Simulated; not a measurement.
# HfPd2: scans of the energy surface, part 2 of 3

The task, for HfPd2: relax the cell, break the symmetry and see whether a relaxation comes back and disturb the structure and relax it again.

DFT PBEsol, scalar-relativistic, plane waves, PAW. Earlier steps stand in the parts before.

## Step 3: Relaxing cell and atoms

input.yaml

```yaml
crystal:
  lattice:
    - [-1.69962767, 1.69962767, 4.35708719]
    - [1.69962767, -1.69962767, 4.35708719]
    - [1.69962767, 1.69962767, -4.35708719]
  atoms:
    - { symbol: Hf, position: [0.0, 0.0, 0.0] }
    - { symbol: Pd, position: [0.33902774, 0.33902774, 0.0] }
    - { symbol: Pd, position: [0.66097226, 0.66097226, 0.0] }
basis:
  ecutwfc: 420
kpoints:
  mp_grid: { grid: [18, 18, 18] }
hamiltonian:
  xc: pbesol
scf:
  occupations: { method: gaussian, width: 0.1 }
output:
  forces: true
  stress: true
  eigenvalues: true
relax:
  adjacent_minimum: "off"
  f_tol: 0.005
  max_steps: 80
  cell: { stress_tol: 0.05 }
```

Launch:

```sh
$ dft run input.yaml --threads 1 --pin off --max-ram 2560MiB --backend cpu --events-out ev --progress --plain --runs-dir out
```

Log:

```text
Warning: RAYON_NUM_THREADS=1 ignored (pool sized by the plan → 1); use --threads N
basis.fft_grid_basis auto: the FFT boxes are laid along the combinations [[1, 0, 1], [0, 1, 1], [0, 0, 1]] of the cell's own vectors, 3.399, 3.399 and 4.976 Å long. The dense box has 24×24×36 points. Along the cell's own vectors, as sized, it would have 36×36×36, 2.25 times as many. Of the 16 symmetry operations that the crystal satisfies within crystal.symmetry.tolerance (time reversal apart; of a slab, those that keep its plane) the dense box along the cell's own vectors carries 16, and the one as laid loses 12 of those. basis.fft_grid_basis: typed keeps the cell's own vectors: state it where this run's energies or levels are differenced outside the engine with another run's, or held beside a run that keeps those vectors.
Engine: dft, x86_64-unknown-linux-gnu
Pseudopotentials: kind: paw
Pseudopotential: Hf, paw, valence charge 26, recommended cutoff 420 eV (normal), Hf.paw
Pseudopotential: Pd, paw, valence charge 18, recommended cutoff 420 eV (normal), Pd.paw
Functional definition: PBEsol
  exchange = pbesol_x
  correlation = pbesol_c
Crystal: 3 atoms, lattice volume = 50.346 Å³
Basis set: ecut = 420 eV, 991 PW (Γ), FFT grids on a1+a3, a2+a3, a3, exchange–correlation on 48×48×72 points (8 copies of the dense FFT grid, shifted against one another)
Bands: 38, of which v1, the nominal top of the filled ones, is band 31 counted from 1 (30 counted from 0)
Symmetry: 16 space group operations
Space group: I4/mmm (ITA 139), of the structure as read, at distance tolerance 3.7e-5 Å
k-points: 480 of 5832
Non-local potential: Hf, projectors of the file, l = 0: 3, l = 1: 2, l = 2: 2, l = 3: 3
Non-local potential: Pd, projectors of the file, l = 0: 2, l = 1: 2, l = 2: 2, l = 3: 1
PAW form: soft (Blöchl's): semilocal exchange-correlation on the pseudo side does not see the compensation charge
PAW frozen core: Hf, regenerated for the run's functional, and the local potential with it (the file was generated under x = pbe(κ = 0.804, μ = 0.2195149727645171), c = pbe(β = 0.06672455060314922))
PAW frozen core: Pd, regenerated for the run's functional, and the local potential with it (the file was generated under x = pbe(κ = 0.804, μ = 0.2195149727645171), c = pbe(β = 0.06672455060314922))
PAW one-centre angular grid: Hf, 590 points (default); XC on 64 Gauss nodes
PAW one-centre angular grid: Pd, 590 points (default); XC on 64 Gauss nodes
Initial density: superposition of atomic densities (neutral atoms: chi_scale 0, normalization atom), corrected by the library's trained network
Initial wavefunctions: pseudopotential atomic-orbital guess
Functional: x = pbesol(κ = 0.804, μ = 0.12345679012345678), c = pbesol(β = 0.046)
SCF iter   1: F=—  HF=-29413.743227 eV  |F-HF|=—  |Δ(HF+E_count)|=         —  Δρ=9.14e-3  dr2=4.99e-2  ethr=1.77e-3  ⟨swp⟩=5.7  Hψ=67490  notcnv=0  defer=1
preconditioner: auto → Kerker (q_TF=auto, 2.825 Å⁻¹)  [metal: Δε(μ)=0.009 eV  Ē_g=13.912 eV  σ=0.100 eV  W_gap=0.05  n_scr=14 (ndim 8)  ℏωp=34.7 eV  f_vac=0.000  D(μ)=1.89/eV (n_scr^D=10)]
SCF iter   2: F=—  HF=-29413.736780 eV  |F-HF|=—  |Δ(HF+E_count)|=   6.45e-3  Δρ=3.72e-3  dr2=9.49e-3  ethr=8.04e-5  ⟨swp⟩=1.1  Hψ=22191  notcnv=0  defer=1
SCF iter   3: F=—  HF=-29413.735521 eV  |F-HF|=—  |Δ(HF+E_count)|=   1.26e-3  Δρ=8.88e-4  dr2=5.88e-4  ethr=1.53e-5  ⟨swp⟩=2.1  Hψ=21151  notcnv=0  defer=1
SCF iter   4: F=—  HF=-29413.735434 eV  |F-HF|=—  |Δ(HF+E_count)|=   8.66e-5  Δρ=3.68e-4  dr2=1.47e-4  ethr=9.48e-7  ⟨swp⟩=2.1  Hψ=22481  notcnv=0  defer=1
SCF iter   5: F=—  HF=-29413.735370 eV  |F-HF|=—  |Δ(HF+E_count)|=   6.44e-5  Δρ=1.68e-4  dr2=1.33e-5  ethr=2.37e-7  ⟨swp⟩=2.0  Hψ=30444  notcnv=0  defer=1
SCF iter   6: F=—  HF=-29413.735359 eV  |F-HF|=—  |Δ(HF+E_count)|=   1.06e-5  Δρ=2.81e-5  dr2=4.08e-7  ethr=2.14e-8  ⟨swp⟩=2.1  Hψ=23975  notcnv=0  defer=1
SCF iter   7: F=-29413.735359 eV  HF=-29413.735359 eV  |F-HF|=5.28e-9  |Δ(HF+E_count)|=   6.22e-8  Δρ=6.19e-6  dr2=1.52e-8  ethr=1.61e-10  ⟨swp⟩=7.2  Hψ=71961  notcnv=0
SCF 1 converged in 7 iterations: F = -29413.735359 eV  dr2 = 1.52e-8
relax step   1: F+E_penalty+E_count = -29413.73535916 eV  Δ(F+E_penalty+E_count) = +0.000e0 eV  max|allowed force component| = 3.716e-2 eV/Å  Δτ_max = 0.0000 Å  P = -2.922 GPa  Ω = 50.346 Å³  (7 SCF iters, dr2 threshold 1.00e-7 eV, accepted)
Crystal: 3 atoms, lattice volume = 47.927 Å³
Basis set: ecut = 420 eV, 923 PW (Γ), FFT grids on a1+a3, a2+a3, a3, exchange–correlation on 48×48×72 points (8 copies of the dense FFT grid, shifted against one another)
Initial density: handed on by an earlier stage of this run
Initial wavefunctions: those handed on with the density
iter 1 solved again at ethr=5.87e-4 eV; its pass at ethr=3.10e-3 eV (dr2=3.64e-1 eV) is discarded
SCF iter   1: F=—  HF=-29413.777476 eV  |F-HF|=—  |Δ(HF+E_count)|=         —  Δρ=1.86e-2  dr2=3.64e-1  ethr=5.87e-4  ⟨swp⟩=1.1  Hψ=90514  notcnv=0
preconditioner: auto → Kerker (q_TF=auto, 2.848 Å⁻¹)  [metal: Δε(μ)=0.002 eV  Ē_g=14.198 eV  σ=0.100 eV  W_gap=0.01  n_scr=14 (ndim 8)  ℏωp=35.6 eV  f_vac=0.000  D(μ)=1.85/eV (n_scr^D=10)]
SCF iter   2: F=—  HF=-29413.738193 eV  |F-HF|=—  |Δ(HF+E_count)|=   3.93e-2  Δρ=9.69e-3  dr2=1.16e-1  ethr=5.87e-4  ⟨swp⟩=1.1  Hψ=18277  notcnv=0
SCF iter   3: F=—  HF=-29413.718367 eV  |F-HF|=—  |Δ(HF+E_count)|=   1.98e-2  Δρ=2.46e-3  dr2=7.93e-3  ethr=1.87e-4  ⟨swp⟩=1.3  Hψ=18579  notcnv=0
SCF iter   4: F=—  HF=-29413.716924 eV  |F-HF|=—  |Δ(HF+E_count)|=   1.44e-3  Δρ=1.26e-3  dr2=6.62e-4  ethr=1.28e-5  ⟨swp⟩=2.0  Hψ=31491  notcnv=0  defer=1
SCF iter   5: F=—  HF=-29413.716399 eV  |F-HF|=—  |Δ(HF+E_count)|=   5.26e-4  Δρ=5.03e-4  dr2=8.70e-5  ethr=1.07e-6  ⟨swp⟩=2.0  Hψ=25035  notcnv=0  defer=1
SCF iter   6: F=—  HF=-29413.716373 eV  |F-HF|=—  |Δ(HF+E_count)|=   2.58e-5  Δρ=1.33e-4  dr2=7.05e-6  ethr=1.40e-7  ⟨swp⟩=2.0  Hψ=32027  notcnv=0  defer=1
SCF iter   7: F=-29413.716371 eV  HF=-29413.716371 eV  |F-HF|=1.16e-7  |Δ(HF+E_count)|=   1.60e-6  Δρ=2.61e-5  dr2=2.35e-7  ethr=4.84e-10  ⟨swp⟩=4.5  Hψ=85445  notcnv=0
SCF 2 converged in 7 iterations: F = -29413.716371 eV  dr2 = 2.35e-7
relax step   2: F+E_penalty+E_count = -29413.71637128 eV  Δ(F+E_penalty+E_count) = +1.899e-2 eV  max|allowed force component| = 1.157e-2 eV/Å  Δτ_max = 0.0148 Å  P = +6.085 GPa  Ω = 47.927 Å³  energy of the carried Pulay correction = +8.024e-4 eV  (7 SCF iters, dr2 threshold 3.00e-7 eV, rejected (line search))
Crystal: 3 atoms, lattice volume = 49.524 Å³
Basis set: ecut = 420 eV, 963 PW (Γ), FFT grids on a1+a3, a2+a3, a3, exchange–correlation on 48×48×72 points (8 copies of the dense FFT grid, shifted against one another)
iter 1 solved again at ethr=2.46e-4 eV; its pass at ethr=3.10e-3 eV (dr2=1.53e-1 eV) is discarded
SCF iter   1: F=—  HF=-29413.772712 eV  |F-HF|=—  |Δ(HF+E_count)|=         —  Δρ=1.20e-2  dr2=1.61e-1  ethr=2.46e-4  ⟨swp⟩=1.1  Hψ=76920  notcnv=0
preconditioner: auto → Kerker (q_TF=auto, 2.832 Å⁻¹)  [metal: Δε(μ)=0.003 eV  Ē_g=14.004 eV  σ=0.100 eV  W_gap=0.02  n_scr=14 (ndim 8)  ℏωp=35.0 eV  f_vac=0.000  D(μ)=1.86/eV (n_scr^D=10)]
SCF iter   2: F=—  HF=-29413.754289 eV  |F-HF|=—  |Δ(HF+E_count)|=   1.84e-2  Δρ=6.21e-3  dr2=5.12e-2  ethr=2.46e-4  ⟨swp⟩=1.0  Hψ=18240  notcnv=0
SCF iter   3: F=—  HF=-29413.745164 eV  |F-HF|=—  |Δ(HF+E_count)|=   9.12e-3  Δρ=1.53e-3  dr2=3.20e-3  ethr=8.25e-5  ⟨swp⟩=1.3  Hψ=18614  notcnv=0
SCF iter   4: F=—  HF=-29413.744571 eV  |F-HF|=—  |Δ(HF+E_count)|=   5.92e-4  Δρ=8.14e-4  dr2=2.49e-4  ethr=5.16e-6  ⟨swp⟩=2.0  Hψ=31257  notcnv=0
SCF iter   5: F=—  HF=-29413.744336 eV  |F-HF|=—  |Δ(HF+E_count)|=   2.35e-4  Δρ=3.16e-4  dr2=3.61e-5  ethr=4.02e-7  ⟨swp⟩=2.0  Hψ=24646  notcnv=0
SCF iter   6: F=—  HF=-29413.744316 eV  |F-HF|=—  |Δ(HF+E_count)|=   2.05e-5  Δρ=8.56e-5  dr2=3.47e-6  ethr=5.83e-8  ⟨swp⟩=2.0  Hψ=32177  notcnv=0
SCF iter   7: F=—  HF=-29413.744316 eV  |F-HF|=—  |Δ(HF+E_count)|=   3.65e-7  Δρ=1.71e-5  dr2=1.14e-7  ethr=5.60e-9  ⟨swp⟩=2.0  Hψ=29128  notcnv=0
SCF iter   8: F=—  HF=-29413.744316 eV  |F-HF|=—  |Δ(HF+E_count)|=   1.56e-8  Δρ=5.43e-6  dr2=1.91e-8  ethr=1.84e-10  ⟨swp⟩=2.0  Hψ=30294  notcnv=0
SCF iter   9: F=—  HF=-29413.744316 eV  |F-HF|=—  |Δ(HF+E_count)|=   7.64e-9  Δρ=1.59e-6  dr2=9.64e-10  ethr=3.08e-11  ⟨swp⟩=2.1  Hψ=26584  notcnv=0
SCF iter  10: F=—  HF=-29413.744316 eV  |F-HF|=—  |Δ(HF+E_count)|=  7.28e-11  Δρ=4.45e-7  dr2=8.31e-11  ethr=1.56e-12  ⟨swp⟩=2.0  Hψ=32179  notcnv=0
SCF iter  11: F=-29413.744316 eV  HF=-29413.744316 eV  |F-HF|=2.18e-11  |Δ(HF+E_count)|=  5.09e-11  Δρ=2.04e-7  dr2=2.32e-11  ethr=1.00e-12  ⟨swp⟩=5.1  Hψ=79890  notcnv=0
the search or the solves at the SCF's close seem to have found levels that the self-consistency loop had missed (the run counts 1). By its estimate they hold under 1e-12 electrons; where the run keeps them, the occupations were computed again with them
SCF 3 converged in 11 iterations: F = -29413.744316 eV  dr2 = 2.32e-11
relax step   3: F+E_penalty+E_count = -29413.74431622 eV  Δ(F+E_penalty+E_count) = -8.957e-3 eV  max|allowed force component| = 2.084e-2 eV/Å  Δτ_max = 0.0060 Å  P = -0.150 GPa  Ω = 49.524 Å³  energy of the carried Pulay correction = +2.683e-4 eV  (11 SCF iters, accepted)
Crystal: 3 atoms, lattice volume = 49.466 Å³
iter 1 solved again at ethr=3.47e-7 eV; its pass at ethr=3.10e-3 eV (dr2=2.15e-4 eV) is discarded
SCF iter   1: F=—  HF=-29413.744486 eV  |F-HF|=—  |Δ(HF+E_count)|=         —  Δρ=4.91e-4  dr2=2.19e-4  ethr=3.47e-7  ⟨swp⟩=2.5  Hψ=72020  notcnv=0
preconditioner: auto → Kerker (q_TF=auto, 2.833 Å⁻¹)  [metal: Δε(μ)=0.004 eV  Ē_g=14.020 eV  σ=0.100 eV  W_gap=0.02  n_scr=14 (ndim 8)  ℏωp=35.0 eV  f_vac=0.000  D(μ)=1.89/eV (n_scr^D=14)]
SCF iter   2: F=—  HF=-29413.744462 eV  |F-HF|=—  |Δ(HF+E_count)|=   2.48e-5  Δρ=2.63e-4  dr2=6.62e-5  ethr=3.47e-7  ⟨swp⟩=1.0  Hψ=18240  notcnv=0
SCF iter   3: F=—  HF=-29413.744430 eV  |F-HF|=—  |Δ(HF+E_count)|=   3.18e-5  Δρ=6.49e-5  dr2=4.76e-6  ethr=1.07e-7  ⟨swp⟩=2.5  Hψ=26094  notcnv=0
SCF iter   4: F=—  HF=-29413.744429 eV  |F-HF|=—  |Δ(HF+E_count)|=   1.00e-6  Δρ=2.89e-5  dr2=3.75e-7  ethr=7.68e-9  ⟨swp⟩=2.0  Hψ=30902  notcnv=0
iter 5 did not close the SCF: its close was put off for the readings that it lacked (scf_convergence_deferred on its scf_iter line)
SCF iter   5: F=-29413.744428 eV  HF=-29413.744428 eV  |F-HF|=5.64e-8  |Δ(HF+E_count)|=   2.59e-7  Δρ=1.30e-5  dr2=7.51e-8  ethr=6.05e-10  ⟨swp⟩=2.0  Hψ=23889  notcnv=0
SCF iter   6: F=-29413.744428 eV  HF=-29413.744428 eV  |F-HF|=7.92e-9  |Δ(HF+E_count)|=   1.46e-8  Δρ=4.26e-6  dr2=9.10e-9  ethr=1.21e-10  ⟨swp⟩=2.0  Hψ=61811  notcnv=0
SCF 4 converged in 6 iterations: F = -29413.744428 eV  dr2 = 9.10e-9
relax step   4: F+E_penalty+E_count = -29413.74442846 eV  Δ(F+E_penalty+E_count) = -1.122e-4 eV  max|allowed force component| = 9.164e-3 eV/Å  Δτ_max = 0.0014 Å  P = +0.044 GPa  Ω = 49.466 Å³  energy of the carried Pulay correction = +2.874e-4 eV  (6 SCF iters, dr2 threshold 2.01e-7 eV, accepted)
Crystal: 3 atoms, lattice volume = 49.475 Å³
Basis set: ecut = 420 eV, 967 PW (Γ), FFT grids on a1+a3, a2+a3, a3, exchange–correlation on 48×48×72 points (8 copies of the dense FFT grid, shifted against one another)
iter 1 solved again at ethr=3.23e-8 eV; its pass at ethr=3.10e-3 eV (dr2=2.00e-5 eV) is discarded
SCF iter   1: F=—  HF=-29413.744457 eV  |F-HF|=—  |Δ(HF+E_count)|=         —  Δρ=1.94e-4  dr2=1.82e-5  ethr=3.23e-8  ⟨swp⟩=2.0  Hψ=73393  notcnv=0
preconditioner: auto → Kerker (q_TF=auto, 2.833 Å⁻¹)  [metal: Δε(μ)=0.005 eV  Ē_g=14.019 eV  σ=0.100 eV  W_gap=0.03  n_scr=14 (ndim 8)  ℏωp=35.0 eV  f_vac=0.000  D(μ)=1.89/eV (n_scr^D=14)]
SCF iter   2: F=—  HF=-29413.744447 eV  |F-HF|=—  |Δ(HF+E_count)|=   1.02e-5  Δρ=1.10e-4  dr2=5.64e-6  ethr=2.93e-8  ⟨swp⟩=1.0  Hψ=18240  notcnv=0
SCF iter   3: F=—  HF=-29413.744439 eV  |F-HF|=—  |Δ(HF+E_count)|=   7.62e-6  Δρ=2.02e-5  dr2=3.36e-7  ethr=9.10e-9  ⟨swp⟩=2.0  Hψ=23966  notcnv=0
SCF iter   4: F=—  HF=-29413.744439 eV  |F-HF|=—  |Δ(HF+E_count)|=   4.21e-8  Δρ=8.39e-6  dr2=3.19e-8  ethr=5.42e-10  ⟨swp⟩=2.0  Hψ=31110  notcnv=0
SCF iter   5: F=—  HF=-29413.744439 eV  |F-HF|=—  |Δ(HF+E_count)|=   2.47e-8  Δρ=3.69e-6  dr2=1.17e-8  ethr=5.15e-11  ⟨swp⟩=2.0  Hψ=28190  notcnv=0
SCF iter   6: F=-29413.744439 eV  HF=-29413.744439 eV  |F-HF|=2.26e-9  |Δ(HF+E_count)|=   4.03e-9  Δρ=1.63e-6  dr2=2.29e-9  ethr=1.86e-11  ⟨swp⟩=4.0  Hψ=60670  notcnv=0
SCF 5 converged in 6 iterations: F = -29413.744439 eV  dr2 = 2.29e-9
relax step   5: F+E_penalty+E_count = -29413.74443933 eV  Δ(F+E_penalty+E_count) = -1.087e-5 eV  max|allowed force component| = 1.002e-4 eV/Å  Δτ_max = 0.0008 Å  P = +0.002 GPa  Ω = 49.475 Å³  energy of the carried Pulay correction = +2.844e-4 eV  (6 SCF iters, dr2 threshold 1.16e-8 eV, accepted)
Initial wavefunctions: pseudopotential atomic-orbital guess (no wavefunctions were taken with the density)
iter 1 solved again at ethr=1.11e-8 eV; its pass at ethr=3.10e-3 eV (dr2=6.87e-6 eV) is discarded
SCF iter   1: F=—  HF=-29413.744157 eV  |F-HF|=—  |Δ(HF+E_count)|=         —  Δρ=2.83e-5  dr2=6.63e-8  ethr=1.11e-8  ⟨swp⟩=3.6  Hψ=118257  notcnv=0
preconditioner: auto → Kerker (q_TF=auto, 2.833 Å⁻¹)  [metal: Δε(μ)=0.004 eV  Ē_g=14.019 eV  σ=0.100 eV  W_gap=0.02  n_scr=14 (ndim 8)  ℏωp=35.0 eV  f_vac=0.000  D(μ)=1.89/eV (n_scr^D=14)]
SCF iter   2: F=—  HF=-29413.744145 eV  |F-HF|=—  |Δ(HF+E_count)|=   1.18e-5  Δρ=1.68e-5  dr2=4.72e-8  ethr=1.07e-10  ⟨swp⟩=2.1  Hψ=32782  notcnv=0
SCF iter   3: F=—  HF=-29413.744145 eV  |F-HF|=—  |Δ(HF+E_count)|=   7.38e-9  Δρ=9.33e-6  dr2=1.22e-8  ethr=7.61e-11  ⟨swp⟩=2.0  Hψ=25061  notcnv=0
SCF iter   4: F=—  HF=-29413.744145 eV  |F-HF|=—  |Δ(HF+E_count)|=  4.66e-10  Δρ=3.23e-6  dr2=1.98e-9  ethr=1.97e-11  ⟨swp⟩=2.5  Hψ=28498  notcnv=0
SCF iter   5: F=—  HF=-29413.744145 eV  |F-HF|=—  |Δ(HF+E_count)|=  2.40e-10  Δρ=5.86e-7  dr2=1.25e-10  ethr=3.19e-12  ⟨swp⟩=2.4  Hψ=32476  notcnv=0
SCF iter   6: F=-29413.744145 eV  HF=-29413.744145 eV  |F-HF|=1.82e-11  |Δ(HF+E_count)|=  7.28e-12  Δρ=9.86e-8  dr2=3.16e-12  ethr=1.00e-12  ⟨swp⟩=5.2  Hψ=79757  notcnv=0
SCF 6 converged in 6 iterations: F = -29413.744145 eV  dr2 = 3.16e-12
relax step   6: F+E_penalty+E_count = -29413.74414477 eV  Δ(F+E_penalty+E_count) = +2.946e-4 eV  max|allowed force component| = 1.756e-4 eV/Å  Δτ_max = 0.0000 Å  P = +0.007 GPa  Ω = 49.475 Å³  stress off target by 1.00e-2 GPa  SCF on the basis re-selected at this cell (its energy is not comparable with the rows above)  (6 SCF iters)
basis re-selected at this cell: Δ(F+E_penalty+E_count) = +2.946e-4 eV, ΔP = +0.005 GPa vs the last step (what re-selecting the basis moved, of the pressure what is left beyond the Pulay correction that the steps carried, after the strain that the cell walked since its last selection, with what the two solves' SCF thresholds leave and, on support functions, any second-order correction that the steps lacked; it is no measure of the basis error at this ecutwfc). This SCF's stress stands 1.00e-2 GPa from its target on what of the cell is left free (relax.cell.stress_tol is 5.00e-2 GPa) and its largest allowed force component is 1.76e-4 eV/Å (relax.f_tol is 5.00e-3 eV/Å): within both
SCF converged after 6 iterations
Free energy (F): -29413.744145 eV
Harris-Foulkes:  -29413.744145 eV  (|F-HF|=1.82e-11)
Internal energy: -29413.734696 eV  (E = F + TS)
E sigma→0 (E₀):  -29413.739420 eV
Entropy (-TS):   -0.009449 eV (-3.150 meV/atom)
Fermi energy:    20.950233 eV
--- Per-component energies (eV) ---
  E_band       = -187.003773
  E_kinetic    = 1454.411960
  E_local      = -8366.413729  (includes V_loc(G=0)·N_el)
  E_nonlocal   = -802.290153
  E_hartree    = 3729.550629
  E_xc         = -635.338391
  E_vxc        = -691.237972  (∫ρ·V_xc dr)
  E_paw        = -14176.891975  (= ΣΔE_a)
  E_vpaw       = 759.424414  (= ΣTr[D̂ρ^β])
  E_aug_tail   = 0.000402  (compensation charges beyond the density's cutoff)
  E_ewald      = -10618.619578
  E_core_change = 1.856140  (= ΣΔE_core)
  E_smearing   = -0.009449  (= −TS)
  E_closure    = -0.000000  (closes the sum)
  Σ components = -29413.744145   (vs F -29413.744145, Δ=0.00e0)
--- Forces (eV/Å), atoms counted from 1 ---
  atom   1  Hf    -0.00000000     0.00000000     0.00000000
  atom   2  Pd    -0.00000000    -0.00000000    -0.00017562
  atom   3  Pd     0.00000000    -0.00000000     0.00017562
  max |Σ_I F_I| component: 2.78e-17 eV/Å
--- Stress (GPa, compression-positive) ---
        0.010046       0.000000       0.000000
        0.000000       0.010046       0.000000
        0.000000       0.000000       0.001767
  P = ⅓ Tr σ = 0.0073 GPa (0.073 kbar)
--- Band table (eV; the first three rows and the last of 480) ---
  k-point 0: bands = ["-63.4632", "-63.4313", "-40.9570", "-29.2694", "-29.2425", "-29.2425", "-29.1593", "-29.1593", "-29.1075", "-9.6426", "-9.5273", "-9.5273", "9.0678", "9.0895", "9.0895", "9.0915", "9.1005", "9.1082", "9.1082", "13.3100", "16.6369", "17.0668", "17.1863", "17.3827", "17.4531", "18.2444", "18.2444", "18.4218", "18.4218", "19.3999", "20.2668", "22.5026", "22.9200", "22.9200", "25.5468", "25.9025", "29.1516", "32.9876"]
  k-point 1: bands = ["-63.4628", "-63.4316", "-40.9566", "-29.2702", "-29.2435", "-29.2412", "-29.1611", "-29.1594", "-29.1070", "-9.6409", "-9.5345", "-9.5336", "9.0689", "9.0893", "9.0895", "9.0918", "9.1005", "9.1076", "9.1080", "13.4219", "16.6584", "17.0739", "17.2032", "17.3456", "17.4704", "18.2243", "18.2391", "18.3236", "18.4729", "19.3206", "20.3541", "22.5201", "22.8841", "22.9708", "25.5148", "26.1117", "29.1911", "32.4367"]
  k-point 2: bands = ["-63.4616", "-63.4325", "-40.9552", "-29.2721", "-29.2463", "-29.2374", "-29.1667", "-29.1599", "-29.1058", "-9.6363", "-9.5548", "-9.5518", "9.0718", "9.0885", "9.0893", "9.0928", "9.1004", "9.1061", "9.1075", "13.7448", "16.7243", "17.1004", "17.2075", "17.2415", "17.5410", "18.1137", "18.1228", "18.2235", "18.6086", "19.2295", "20.5533", "22.5853", "22.7703", "23.0728", "25.3622", "26.6529", "29.3359", "31.5324"]
  k-point 479: bands = ["-63.4556", "-63.4390", "-40.9577", "-29.2525", "-29.2525", "-29.1998", "-29.1749", "-29.1493", "-29.1493", "-9.6555", "-9.5252", "-9.5252", "9.0709", "9.0898", "9.0898", "9.0932", "9.0986", "9.1063", "9.1063", "15.4097", "15.6954", "15.8269", "15.9931", "17.5883", "17.5883", "17.9198", "18.4907", "18.7580", "18.8330", "18.8330", "20.1047", "22.1061", "24.6660", "24.6660", "24.7637", "25.7417", "27.7743", "27.7743"]
--- Relaxed structure (5 steps of the walk, 4 accepted, 1 SCFs on fresh bases) ---
  F+E_penalty+E_count = -29413.74414477 eV   max|allowed force component| = 1.756e-4 eV/Å   (the final SCF, on the basis selected at the relaxed cell)
  cell:  # Å, volume = 49.4752 Å³
    - [-1.692878948318912, 1.692878948318912, 4.31594595282666]
    - [1.692878948318912, -1.692878948318912, 4.31594595282666]
    - [1.692878948318912, 1.692878948318912, -4.31594595282666]
  atoms:
    - { symbol: Hf, position: [2.4883646463946582e-20, 2.4883646463946603e-20, 1.3205307178660022e-35] }
    - { symbol: Pd, position: [0.33808258191270885, 0.33808258191270885, -6.270676593218448e-36] }
    - { symbol: Pd, position: [0.6619174180872912, 0.6619174180872912, -6.934630585441577e-36] }
```

Run time: 9.3 min. Hardware: 1 thread of Intel Xeon at 2.50GHz (Skylake/Cascade Lake), shared host; peak memory 0.91 GiB.

Step by step:

| step | E - E(step 1) (eV/cell) | largest force component (eV/Å) | pressure (GPa) | volume (Å³) |
| --- | --- | --- | --- | --- |
| 1 | 0.0000 | 0.0372 | -2.92 | 50.35 |
| 2 | 0.0190 | 0.0116 | 6.09 | 47.93 |
| 3 | -0.0090 | 0.0208 | -0.15 | 49.52 |
| 4 | -0.0091 | 0.0092 | 0.04 | 49.47 |
| 5 | -0.0091 | 0.0001 | 0.00 | 49.48 |
| 6 | -0.0088 | 0.0002 | 0.01 | 49.48 |

Step 1 is the start. Step 6 repeats the geometry before it on a plane-wave basis chosen anew for that cell, so its energy need not be comparable with the rows above. Step 2 was tried and not accepted.

Lengths and angles in the start's conventional setting:

|  | before | after | change |
| --- | --- | --- | --- |
| a (Å) | 3.399 | 3.386 | -0.4 % |
| b (Å) | 3.399 | 3.386 | -0.4 % |
| c (Å) | 8.714 | 8.632 | -0.9 % |
| volume (Å³/atom) | 16.78 | 16.49 | -1.7 % |
| shortest distance (Å) | 2.783 | 2.772 | -0.4 % |
| space group (0.01 Å) | I4/mmm | I4/mmm | same |

Forces and stress were held to the start's 16 operations: a distortion of lower symmetry was not tested.

(Continued in part 3 of 3.)
